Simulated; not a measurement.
A calculation with the program of ScCo (native input, structure typed inline):

input.yaml

```yaml
crystal:
  lattice:
    - [3.145, 0.0, 0.0]
    - [0.0, 3.145, 0.0]
    - [0.0, 0.0, 3.145]
  atoms:
    - { symbol: Co, position: [0.0, 0.0, 0.0], spin: 2.0 }
    - { symbol: Sc, position: [0.5, 0.5, 0.5] }
hamiltonian:
  xc: lda
  pseudopotentials: { kind: paw }
  hubbard:
    sites:
      - { species: Co, l: d, u_eff: 2.0 }
      - { species: Sc, l: d, u_eff: 4.0 }
    projectors: all-electron-atomic
magnetization:
  spin_polarized: true
kpoints:
  mp_grid: { grid: [8, 8, 8] }
scf:
  occupations: { method: gaussian, width: 0.05 }
output:
  forces: true
  stress: true
  eigenvalues: true
  efg: {}
```

Potentials or basis: built-in PAW.

Run with:

```bash
$ dft run input.yaml --threads 2 --pin off --max-ram 5120MiB --backend cpu --events-out ev --progress --plain --runs-dir out
```

Q: Write the same calculation in another form: ASE script, structure from a P1 CIF.

A: As run:

Contents of run.py:

```python
import json

import ase.io
import numpy as np

import dft as az

atoms = ase.io.read("ScCo.cif")
atoms.info.pop("occupancy", None)
atoms.set_initial_magnetic_moments([2.0, 0.0])

calculation = (
    az.Crystal.from_ase(atoms)
    .calculation()
    .kpoints(8, 8, 8)
    .functional("lda")
    .pseudopotentials(kind="paw")
    .hubbard(projectors="all-electron-atomic")
    .hubbard("Co", "d", u_eff=2.0)
    .hubbard("Sc", "d", u_eff=4.0)
    .spin("collinear")
    .occupations(method="gaussian", width=0.05)
    .electric_field_gradient()
    .forces()
    .stress()
    .band_table(publish=True)
)
outcome = calculation.run(threads=2, events_out="events.jsonl")

report = outcome.report
for line in open("events.jsonl"):
    event = json.loads(line)
    if event["event"] == "scf_iter":
        d = event["data"]
        print(f"SCF {d['iter']:3d}  HF = {d['harris_foulkes_ev']:.6f} eV  dr2 = {d['dr2_ev']:.2e} eV")
    elif event["event"] in ("relax_step", "md_step"):
        d = event["data"]
        print(f"{event['event']} {d['step']:3d}  E = {d['lagrangian_ev']:.6f} eV")
np.set_printoptions(precision=5, suppress=True, linewidth=110)
print("converged:", report["converged"], "after", report["n_iterations"], "iterations")
print(f"free energy {report['free_energy_ev']:.6f} eV, Fermi level {report['fermi_energy_ev']:.4f} eV")
for key in ("band_edges_ev", "magnetization_mub", "site_moments_mub", "site_moments_nc_mub", "forces_ev_ang",
                "stress_gpa"):
    if report.get(key) is not None:
        print(key, np.array(report[key]), sep="\n")
```

File ScCo.cif:

```cif
data_ScCo
_cell_length_a 3.14500000
_cell_length_b 3.14500000
_cell_length_c 3.14500000
_cell_angle_alpha 90.00000000
_cell_angle_beta 90.00000000
_cell_angle_gamma 90.00000000
_space_group_name_H-M_alt 'P1'
_space_group_name_Hall 'P 1'
_space_group_IT_number 1
loop_
_space_group_symop_operation_xyz
'x,y,z'
loop_
_atom_site_label
_atom_site_type_symbol
_atom_site_symmetry_multiplicity
_atom_site_Wyckoff_symbol
_atom_site_fract_x
_atom_site_fract_y
_atom_site_fract_z
_atom_site_occupancy
Co1 Co 1 a 0.0000000000 0.0000000000 0.0000000000 1
Sc1 Sc 1 a 0.5000000000 0.5000000000 0.5000000000 1
```

Potentials or basis: built-in PAW.

Run with:

```console
$ python run.py
```

Both were run:

|  | native input, structure typed inline | ASE script, structure from a P1 CIF |
| --- | --- | --- |
| Pressure | -1.0 GPa | -1.0 GPa |
| Band gap on the k mesh | none (metal or under the smearing width) | none (metal or under the smearing width) |
| Net moment | 0.16 μB per cell | 0.16 μB per cell |
| Absolute moment | 1.94 μB per cell | 1.94 μB per cell |
| Site moments | Co +1.01; Sc -0.45 μB | Co +1.01; Sc -0.45 μB |

Keys that steer only the numerical path or the files written may differ.

Caveat: the magnetic or orbital state may not be the lowest; the U is typed as a test and isn't derived for this compound; the starting moments weren't kept.

Run times: of two timed runs behind this (inputs of 2 atoms), the shorter needed 47 s of wall time and the longer 49 s, on 2 threads of Arm Neoverse V1. The hosts were shared, and the program was a development build.
